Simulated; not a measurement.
# TaNi3: properties of a relaxed candidate, part 2 of 4

Aim: for this structure of TaNi3, compute bands, density of states and charges, tighten the relaxation, compute its phonons and repeat the electronic structure at other levels of theory.

DFT PBE, scalar-relativistic, plane waves, PAW.

**3. Tight relaxation for the response runs, on the response runs' mesh and smearing**

Contents of input.yaml:

```yaml
crystal:
  lattice:
    - [-1.8181604176, 1.8181604176, 3.7480382935]
    - [1.8181604176, -1.8181604176, 3.7480382935]
    - [1.8181604176, 1.8181604176, -3.7480382935]
  atoms:
    - { symbol: Ta, position: [0.0, 0.0, 0.0] }
    - { symbol: Ni, position: [0.5, 0.5, 0.0] }
    - { symbol: Ni, position: [0.75, 0.25, 0.5] }
    - { symbol: Ni, position: [0.25, 0.75, 0.5] }
basis:
  ecutwfc: 420
kpoints:
  mp_grid: { grid: [18, 18, 18] }
hamiltonian:
  xc: pbe
scf:
  occupations: { method: fermi_dirac, width: 0.15 }
output:
  forces: true
  stress: true
  eigenvalues: true
relax:
  adjacent_minimum: "off"
  f_tol: 0.001
  max_steps: 60
  cell: { stress_tol: 0.01 }
```

Run with:

```bash
$ dft run input.yaml --threads 4 --pin off --max-ram 8192MiB --backend cpu --events-out ev --progress --plain --runs-dir out
```

Standard output:

```text
Warning: RAYON_NUM_THREADS=4 ignored (pool sized by the plan → 4); use --threads N
band count auto-derived: 42 (N_el = 67.0; filled up to band 34; 41 by the electrons, moments and atoms)
Engine: dft, aarch64-unknown-linux-gnu
Pseudopotentials: kind: paw
Pseudopotential: Ta, paw, valence charge 13, recommended cutoff 420 eV (normal), Ta.paw
Pseudopotential: Ni, paw, valence charge 18, recommended cutoff 420 eV (normal), Ni.paw
Functional definition: PBE
  parameter kappa = 0.804
  parameter beta = 0.06672455060314922
  exchange = pbe_x(kappa = kappa, mu = beta*pi^2/3)
  correlation = pbe_c(beta = beta)
Crystal: 4 atoms, lattice volume = 49.560 Å³
Basis set: ecut = 420 eV, 977 PW (Γ), exchange–correlation on 64×64×64 points (8 copies of the dense FFT grid, shifted against one another)
Bands: 42, of which v1, the nominal top of the filled ones, is band 34 counted from 1 (33 counted from 0)
Symmetry: 16 space group operations
Space group: I4/mmm (ITA 139), of the structure as read, at distance tolerance 3.7e-5 Å
k-points: 480 of 5832
Non-local potential: Ta, projectors of the file, l = 0: 3, l = 1: 2, l = 2: 2, l = 3: 1
Non-local potential: Ni, projectors of the file, l = 0: 3, l = 1: 2, l = 2: 3, l = 3: 1
PAW form: soft (Blöchl's): semilocal exchange-correlation on the pseudo side does not see the compensation charge
PAW one-centre angular grid: Ta, 590 points (default); XC on 64 Gauss nodes
PAW one-centre angular grid: Ni, 590 points (default); XC on 64 Gauss nodes
Initial density: superposition of atomic densities (neutral atoms: chi_scale 0, normalization atom), corrected by the library's trained network
Initial wavefunctions: pseudopotential atomic-orbital guess
Functional: x = pbe(κ = 0.804, μ = 0.2195149727645171), c = pbe(β = 0.06672455060314922)
SCF iter   1: F=—  HF=-27452.948656 eV  |F-HF|=—  |Δ(HF+E_count)|=         —  Δρ=5.59e-3  dr2=1.13e-2  ethr=1.77e-3  ⟨swp⟩=5.1  Hψ=64224  notcnv=0
preconditioner: auto → Kerker (q_TF=auto, 2.869 Å⁻¹)  [metal: Δε(μ)=0.002 eV  Ē_g=6.915 eV  σ=0.150 eV  W_gap=0.00  n_scr=14 (ndim 8)  ℏωp=31.2 eV  f_vac=0.000  D(μ)=1.78/eV (n_scr^D=14)]
SCF iter   2: F=—  HF=-27452.950345 eV  |F-HF|=—  |Δ(HF+E_count)|=   1.69e-3  Δρ=2.09e-3  dr2=1.85e-3  ethr=1.68e-5  ⟨swp⟩=2.0  Hψ=39729  notcnv=0
SCF iter   3: F=—  HF=-27452.950253 eV  |F-HF|=—  |Δ(HF+E_count)|=   9.20e-5  Δρ=8.69e-4  dr2=3.62e-4  ethr=2.76e-6  ⟨swp⟩=1.0  Hψ=20159  notcnv=0
SCF iter   4: F=—  HF=-27452.950228 eV  |F-HF|=—  |Δ(HF+E_count)|=   2.48e-5  Δρ=1.27e-4  dr2=1.01e-5  ethr=5.40e-7  ⟨swp⟩=1.0  Hψ=20156  notcnv=0
SCF iter   5: F=—  HF=-27452.950231 eV  |F-HF|=—  |Δ(HF+E_count)|=   3.68e-6  Δρ=3.34e-5  dr2=4.00e-7  ethr=1.51e-8  ⟨swp⟩=2.3  Hψ=31245  notcnv=0
SCF iter   6: F=-27452.950231 eV  HF=-27452.950231 eV  |F-HF|=5.41e-9  |Δ(HF+E_count)|=   2.96e-8  Δρ=8.53e-6  dr2=2.69e-8  ethr=1.49e-10  ⟨swp⟩=5.8  Hψ=87227  notcnv=0
SCF 1 converged in 6 iterations: F = -27452.950231 eV  dr2 = 2.69e-8
relax step   1: F+E_penalty+E_count = -27452.95023140 eV  Δ(F+E_penalty+E_count) = +0.000e0 eV  max|allowed force component| = 2.776e-17 eV/Å  Δτ_max = 0.0000 Å  P = +0.285 GPa  Ω = 49.560 Å³  (6 SCF iters, dr2 threshold 1.00e-7 eV, accepted)
Crystal: 4 atoms, lattice volume = 49.620 Å³
Basis set: ecut = 420 eV, 985 PW (Γ), exchange–correlation on 64×64×64 points (8 copies of the dense FFT grid, shifted against one another)
Initial density: handed on by an earlier stage of this run
Initial wavefunctions: those handed on with the density
iter 1 solved again at ethr=3.93e-8 eV; its pass at ethr=3.10e-3 eV (dr2=2.63e-5 eV) is discarded
SCF iter   1: F=—  HF=-27452.950309 eV  |F-HF|=—  |Δ(HF+E_count)|=         —  Δρ=2.82e-4  dr2=3.02e-5  ethr=3.93e-8  ⟨swp⟩=2.2  Hψ=80852  notcnv=0
preconditioner: auto → Kerker (q_TF=auto, 2.868 Å⁻¹)  [metal: Δε(μ)=0.003 eV  Ē_g=6.893 eV  σ=0.150 eV  W_gap=0.00  n_scr=14 (ndim 8)  ℏωp=31.2 eV  f_vac=0.000  D(μ)=1.81/eV (n_scr^D=14)]
SCF iter   2: F=—  HF=-27452.950306 eV  |F-HF|=—  |Δ(HF+E_count)|=   2.17e-6  Δρ=1.02e-4  dr2=4.97e-6  ethr=3.93e-8  ⟨swp⟩=1.0  Hψ=20160  notcnv=0
SCF iter   3: F=—  HF=-27452.950306 eV  |F-HF|=—  |Δ(HF+E_count)|=   5.65e-7  Δρ=2.82e-5  dr2=4.29e-7  ethr=7.41e-9  ⟨swp⟩=1.0  Hψ=20160  notcnv=0
iter 4 did not close the SCF: its close was put off for the readings that it lacked (scf_convergence_deferred on its scf_iter line)
SCF iter   4: F=-27452.950306 eV  HF=-27452.950306 eV  |F-HF|=6.68e-9  |Δ(HF+E_count)|=   1.47e-8  Δρ=7.59e-6  dr2=2.09e-8  ethr=6.40e-10  ⟨swp⟩=1.0  Hψ=20161  notcnv=0
iter 5 did not close the SCF: its close was put off for the readings that it lacked (scf_convergence_deferred on its scf_iter line)
SCF iter   5: F=-27452.950306 eV  HF=-27452.950306 eV  |F-HF|=1.15e-9  |Δ(HF+E_count)|=   1.39e-9  Δρ=2.52e-6  dr2=1.74e-9  ethr=3.12e-11  ⟨swp⟩=2.0  Hψ=33426  notcnv=0
SCF iter   6: F=-27452.950306 eV  HF=-27452.950306 eV  |F-HF|=2.62e-10  |Δ(HF+E_count)|=  8.73e-11  Δρ=7.58e-7  dr2=3.32e-10  ethr=2.60e-12  ⟨swp⟩=1.5  Hψ=55188  notcnv=0
SCF 2 converged in 6 iterations: F = -27452.950306 eV  dr2 = 3.32e-10
relax step   2: F+E_penalty+E_count = -27452.95030580 eV  Δ(F+E_penalty+E_count) = -7.441e-5 eV  max|allowed force component| = 5.898e-17 eV/Å  Δτ_max = 0.0000 Å  P = +0.018 GPa  Ω = 49.620 Å³  energy of the carried Pulay correction = -2.261e-5 eV  (6 SCF iters, dr2 threshold 3.56e-7 eV, accepted)
Crystal: 4 atoms, lattice volume = 49.625 Å³
iter 1 solved again at ethr=9.31e-10 eV; its pass at ethr=3.10e-3 eV (dr2=6.24e-7 eV) is discarded
SCF iter   1: F=—  HF=-27452.950313 eV  |F-HF|=—  |Δ(HF+E_count)|=         —  Δρ=5.71e-5  dr2=6.82e-7  ethr=9.31e-10  ⟨swp⟩=3.0  Hψ=97947  notcnv=0
preconditioner: auto → Kerker (q_TF=auto, 2.868 Å⁻¹)  [metal: Δε(μ)=0.002 eV  Ē_g=6.891 eV  σ=0.150 eV  W_gap=0.00  n_scr=14 (ndim 8)  ℏωp=31.2 eV  f_vac=0.000  D(μ)=1.81/eV (n_scr^D=14)]
SCF iter   2: F=—  HF=-27452.950313 eV  |F-HF|=—  |Δ(HF+E_count)|=   8.75e-8  Δρ=2.94e-5  dr2=2.43e-7  ethr=9.31e-10  ⟨swp⟩=1.0  Hψ=20160  notcnv=0
SCF iter   3: F=—  HF=-27452.950313 eV  |F-HF|=—  |Δ(HF+E_count)|=   2.49e-8  Δρ=4.94e-6  dr2=1.48e-8  ethr=3.63e-10  ⟨swp⟩=1.0  Hψ=20194  notcnv=0
iter 4 did not close the SCF: its close was put off for the readings that it lacked (scf_convergence_deferred on its scf_iter line)
SCF iter   4: F=-27452.950313 eV  HF=-27452.950313 eV  |F-HF|=4.00e-10  |Δ(HF+E_count)|=  6.73e-10  Δρ=1.53e-6  dr2=6.08e-10  ethr=2.21e-11  ⟨swp⟩=2.3  Hψ=28654  notcnv=0
iter 5 did not close the SCF: its close was put off for the readings that it lacked (scf_convergence_deferred on its scf_iter line)
SCF iter   5: F=-27452.950313 eV  HF=-27452.950313 eV  |F-HF|=1.02e-10  |Δ(HF+E_count)|=  4.37e-11  Δρ=6.08e-7  dr2=1.23e-10  ethr=1.00e-12  ⟨swp⟩=2.0  Hψ=27202  notcnv=0
SCF iter   6: F=-27452.950313 eV  HF=-27452.950313 eV  |F-HF|=1.82e-11  |Δ(HF+E_count)|=  3.64e-12  Δρ=1.19e-7  dr2=6.02e-12  ethr=1.00e-12  ⟨swp⟩=2.0  Hψ=58321  notcnv=0
SCF 3 converged in 6 iterations: F = -27452.950313 eV  dr2 = 6.02e-12
relax step   3: F+E_penalty+E_count = -27452.95031289 eV  Δ(F+E_penalty+E_count) = -7.083e-6 eV  max|allowed force component| = 4.510e-17 eV/Å  Δτ_max = 0.0000 Å  P = -0.009 GPa  Ω = 49.625 Å³  energy of the carried Pulay correction = -2.483e-5 eV  (6 SCF iters, dr2 threshold 9.55e-9 eV, accepted)
Crystal: 4 atoms, lattice volume = 49.623 Å³
iter 1 solved again at ethr=9.15e-11 eV; its pass at ethr=3.10e-3 eV (dr2=6.13e-8 eV) is discarded
SCF iter   1: F=—  HF=-27452.950314 eV  |F-HF|=—  |Δ(HF+E_count)|=         —  Δρ=1.54e-5  dr2=6.84e-8  ethr=9.15e-11  ⟨swp⟩=3.0  Hψ=94159  notcnv=0
preconditioner: auto → Kerker (q_TF=auto, 2.868 Å⁻¹)  [metal: Δε(μ)=0.002 eV  Ē_g=6.892 eV  σ=0.150 eV  W_gap=0.00  n_scr=14 (ndim 8)  ℏωp=31.2 eV  f_vac=0.000  D(μ)=1.81/eV (n_scr^D=14)]
SCF iter   2: F=—  HF=-27452.950314 eV  |F-HF|=—  |Δ(HF+E_count)|=   1.55e-7  Δρ=6.26e-6  dr2=1.23e-8  ethr=9.15e-11  ⟨swp⟩=1.0  Hψ=20160  notcnv=0
SCF iter   3: F=—  HF=-27452.950314 eV  |F-HF|=—  |Δ(HF+E_count)|=   1.38e-9  Δρ=1.54e-6  dr2=1.05e-9  ethr=1.84e-11  ⟨swp⟩=1.0  Hψ=20160  notcnv=0
iter 4 did not close the SCF: its close was put off for the readings that it lacked (scf_convergence_deferred on its scf_iter line)
SCF iter   4: F=-27452.950314 eV  HF=-27452.950314 eV  |F-HF|=8.00e-11  |Δ(HF+E_count)|=  1.09e-11  Δρ=5.58e-7  dr2=1.27e-10  ethr=1.56e-12  ⟨swp⟩=2.2  Hψ=28597  notcnv=0
iter 5 did not close the SCF: its close was put off for the readings that it lacked (scf_convergence_deferred on its scf_iter line)
SCF iter   5: F=-27452.950314 eV  HF=-27452.950314 eV  |F-HF|=7.28e-12  |Δ(HF+E_count)|=  1.46e-11  Δρ=9.67e-8  dr2=3.13e-12  ethr=1.00e-12  ⟨swp⟩=1.0  Hψ=20160  notcnv=0
SCF iter   6: F=-27452.950314 eV  HF=-27452.950314 eV  |F-HF|=3.64e-12  |Δ(HF+E_count)|=    0.00e0  Δρ=2.96e-8  dr2=3.72e-13  ethr=1.00e-12  ⟨swp⟩=2.0  Hψ=55714  notcnv=0
SCF 4 converged in 6 iterations: F = -27452.950314 eV  dr2 = 3.72e-13
relax step   4: F+E_penalty+E_count = -27452.95031385 eV  Δ(F+E_penalty+E_count) = -9.672e-7 eV  max|allowed force component| = 4.857e-17 eV/Å  Δτ_max = 0.0000 Å  P = -0.000 GPa  Ω = 49.623 Å³  energy of the carried Pulay correction = -2.411e-5 eV  (6 SCF iters, dr2 threshold 1.00e-9 eV, accepted)
Initial wavefunctions: pseudopotential atomic-orbital guess (no wavefunctions were taken with the density)
iter 1 solved again at ethr=9.06e-8 eV; its pass at ethr=3.10e-3 eV (dr2=6.07e-5 eV) is discarded
SCF iter   1: F=—  HF=-27452.950285 eV  |F-HF|=—  |Δ(HF+E_count)|=         —  Δρ=2.23e-4  dr2=5.11e-7  ethr=9.06e-8  ⟨swp⟩=3.1  Hψ=122852  notcnv=0
SCF iter   2: F=—  HF=-27452.950323 eV  |F-HF|=—  |Δ(HF+E_count)|=   3.82e-5  Δρ=1.14e-4  dr2=1.32e-7  ethr=7.62e-10  ⟨swp⟩=2.2  Hψ=30809  notcnv=0
SCF iter   3: F=—  HF=-27452.950337 eV  |F-HF|=—  |Δ(HF+E_count)|=   1.36e-5  Δρ=4.06e-6  dr2=4.25e-9  ethr=1.97e-10  ⟨swp⟩=1.0  Hψ=20165  notcnv=0
SCF iter   4: F=—  HF=-27452.950337 eV  |F-HF|=—  |Δ(HF+E_count)|=  9.46e-10  Δρ=9.86e-7  dr2=2.80e-10  ethr=6.35e-12  ⟨swp⟩=2.1  Hψ=30721  notcnv=0
iter 5 did not close the SCF: its close was put off for the readings that it lacked (scf_convergence_deferred on its scf_iter line)
SCF iter   5: F=-27452.950337 eV  HF=-27452.950337 eV  |F-HF|=1.46e-11  |Δ(HF+E_count)|=  4.00e-11  Δρ=8.49e-8  dr2=1.43e-12  ethr=1.00e-12  ⟨swp⟩=1.2  Hψ=20916  notcnv=0
SCF iter   6: F=—  HF=-27452.950337 eV  |F-HF|=—  |Δ(HF+E_count)|=    0.00e0  Δρ=7.69e-8  dr2=1.70e-12  ethr=1.00e-12  ⟨swp⟩=1.0  Hψ=20160  notcnv=0
SCF iter   7: F=-27452.950337 eV  HF=-27452.950337 eV  |F-HF|=7.28e-12  |Δ(HF+E_count)|=    0.00e0  Δρ=2.53e-8  dr2=1.75e-13  ethr=1.00e-12  ⟨swp⟩=3.6  Hψ=78896  notcnv=0
SCF 5 converged in 7 iterations: F = -27452.950337 eV  dr2 = 1.75e-13
relax step   5: F+E_penalty+E_count = -27452.95033652 eV  Δ(F+E_penalty+E_count) = -2.267e-5 eV  max|allowed force component| = 6.245e-17 eV/Å  Δτ_max = 0.0000 Å  P = -0.001 GPa  Ω = 49.623 Å³  stress off target by 7.21e-4 GPa  SCF on the basis re-selected at this cell (its energy is not comparable with the rows above)  (7 SCF iters)
basis re-selected at this cell: Δ(F+E_penalty+E_count) = -2.267e-5 eV, ΔP = -0.000 GPa vs the last step (what re-selecting the basis moved, of the pressure what is left beyond the Pulay correction that the steps carried, after the strain that the cell walked since its last selection, with what the two solves' SCF thresholds leave and, on support functions, any second-order correction that the steps lacked; it is no measure of the basis error at this ecutwfc). This SCF's stress stands 7.21e-4 GPa from its target on what of the cell is left free (relax.cell.stress_tol is 1.00e-2 GPa) and its largest allowed force component is 6.25e-17 eV/Å (relax.f_tol is 1.00e-3 eV/Å): within both
SCF converged after 7 iterations
Free energy (F): -27452.950337 eV
Harris-Foulkes:  -27452.950337 eV  (|F-HF|=7.28e-12)
Internal energy: -27452.803315 eV  (E = F + TS)
E sigma→0 (E₀):  -27452.876826 eV
Entropy (-TS):   -0.147022 eV (-36.755 meV/atom)
Fermi energy:    19.102078 eV
--- Per-component energies (eV) ---
  E_band       = -921.682026
  E_kinetic    = 1215.581307
  E_local      = -11490.367337  (includes V_loc(G=0)·N_el)
  E_nonlocal   = 1917.532597
  E_hartree    = 4828.552137
  E_xc         = -474.455420
  E_vxc        = -534.232343  (∫ρ·V_xc dr)
  E_paw        = -13284.650974  (= ΣΔE_a)
  E_vpaw       = -1687.302334  (= ΣTr[D̂ρ^β])
  E_aug_tail   = 0.001754  (compensation charges beyond the density's cutoff)
  E_ewald      = -10164.997379
  E_smearing   = -0.147022  (= −TS)
  E_closure    = 0.000000  (closes the sum)
  Σ components = -27452.950337   (vs F -27452.950337, Δ=0.00e0)
--- Forces (eV/Å), atoms counted from 1 ---
  atom   1  Ta    -0.00000000     0.00000000     0.00000000
  atom   2  Ni     0.00000000     0.00000000     0.00000000
  atom   3  Ni     0.00000000     0.00000000     0.00000000
  atom   4  Ni     0.00000000    -0.00000000     0.00000000
  max |Σ_I F_I| component: 8.33e-17 eV/Å
--- Stress (GPa, compression-positive) ---
       -0.000517       0.000000      -0.000000
        0.000000      -0.000517       0.000000
        0.000000       0.000000      -0.000721
  P = ⅓ Tr σ = -0.0006 GPa (-0.006 kbar)
--- Band table (eV; the first three rows and the last of 480) ---
  k-point 0: bands = ["-84.2277", "-84.2108", "-84.2070", "-49.0398", "-44.7079", "-44.7079", "-44.6686", "-44.6449", "-44.6222", "-44.6222", "-44.5478", "-44.5478", "-44.4273", "-15.5433", "-15.5375", "-15.5375", "9.9872", "14.2597", "14.8237", "15.0387", "15.7356", "16.3540", "16.3540", "16.4636", "16.4636", "16.8948", "17.1841", "17.1841", "17.6326", "17.8649", "18.1830", "18.7677", "20.1880", "20.1982", "20.3749", "20.3749", "21.1044", "22.7676", "26.6741", "26.6741", "27.4125", "28.9447"]
  k-point 1: bands = ["-84.2274", "-84.2108", "-84.2072", "-49.0398", "-44.7086", "-44.7078", "-44.6682", "-44.6444", "-44.6226", "-44.6198", "-44.5502", "-44.5476", "-44.4273", "-15.5432", "-15.5407", "-15.5394", "10.0759", "14.3154", "14.8842", "15.0727", "15.7655", "16.2556", "16.3946", "16.4093", "16.4902", "16.9177", "17.1590", "17.1910", "17.6491", "17.8667", "18.1628", "18.7243", "19.8178", "20.1214", "20.2116", "20.3596", "21.7270", "22.4795", "26.6511", "26.6821", "27.4381", "27.9326"]
  k-point 2: bands = ["-84.2267", "-84.2109", "-84.2078", "-49.0398", "-44.7104", "-44.7076", "-44.6668", "-44.6432", "-44.6238", "-44.6129", "-44.5572", "-44.5472", "-44.4275", "-15.5495", "-15.5449", "-15.5428", "10.3377", "14.4741", "15.0622", "15.1712", "15.8551", "15.9907", "16.2537", "16.5079", "16.5686", "16.9797", "17.0926", "17.2225", "17.6555", "17.8674", "18.1051", "18.6247", "19.0843", "19.9398", "20.2379", "20.3182", "21.8022", "22.6374", "26.5194", "26.7162", "26.8154", "27.5157"]
  k-point 479: bands = ["-84.2212", "-84.2173", "-84.2070", "-49.0417", "-44.7136", "-44.7136", "-44.6573", "-44.6440", "-44.6148", "-44.6148", "-44.5495", "-44.5495", "-44.4363", "-15.5613", "-15.5365", "-15.5365", "12.4132", "13.2614", "13.8404", "14.7598", "15.0660", "15.0660", "15.8037", "16.0927", "17.1248", "17.6651", "17.6652", "17.6652", "18.1727", "18.1727", "18.2580", "18.3276", "18.7668", "20.7316", "21.5487", "21.6809", "21.6809", "21.9980", "21.9980", "22.5977", "29.4867", "30.2104"]
--- Relaxed structure (4 steps of the walk, 4 accepted, 1 SCFs on fresh bases) ---
  F+E_penalty+E_count = -27452.95033652 eV   max|allowed force component| = 6.245e-17 eV/Å   (the final SCF, on the basis selected at the relaxed cell)
  cell:  # Å, volume = 49.6234 Å³
    - [-1.8200022993957, 1.8200022993957, 3.7452684969310406]
    - [1.8200022993957, -1.8200022993957, 3.7452684969310406]
    - [1.8200022993957, 1.8200022993957, -3.7452684969310406]
  atoms:
    - { symbol: Ta, position: [4.137788817992932e-37, 2.6630550220801385e-35, 2.704432910260068e-35] }
    - { symbol: Ni, position: [0.5, 0.5, 1.797505970919811e-35] }
    - { symbol: Ni, position: [0.75, 0.24999999999999997, 0.49999999999999994] }
    - { symbol: Ni, position: [0.24999999999999997, 0.75, 0.49999999999999994] }
```

Wall time 71 s (4 threads of Arm Neoverse V1, shared host); peak memory 0.97 GiB.

The steps of the relaxation:

```
step  E - E(step 1) (eV/cell)  largest force component (eV/Å)  pressure (GPa)  volume (Å³)
   1                   0.0000                          0.0000            0.28        49.56
   2                  -0.0001                          0.0000            0.02        49.62
   3                  -0.0001                          0.0000           -0.01        49.63
   4                  -0.0001                          0.0000            0.00        49.62
   5                  -0.0001                          0.0000            0.00        49.62
```

Step 1 is the start. Step 5 repeats the geometry before it on a plane-wave basis chosen anew for that cell, so its energy need not be comparable with the rows above.

Lengths and angles in the start's conventional setting:

|  | before | after | change |
| --- | --- | --- | --- |
| a (Å) | 3.636 | 3.640 | +0.1 % |
| b (Å) | 3.636 | 3.640 | +0.1 % |
| c (Å) | 7.496 | 7.491 | -0.1 % |
| volume (Å³/atom) | 12.39 | 12.41 | +0.1 % |
| shortest distance (Å) | 2.571 | 2.574 | +0.1 % |
| space group (0.01 Å) | I4/mmm | I4/mmm | same |

Forces and stress were held to the start's 16 operations: a distortion of lower symmetry was not tested.

[end of part 2 of 4]
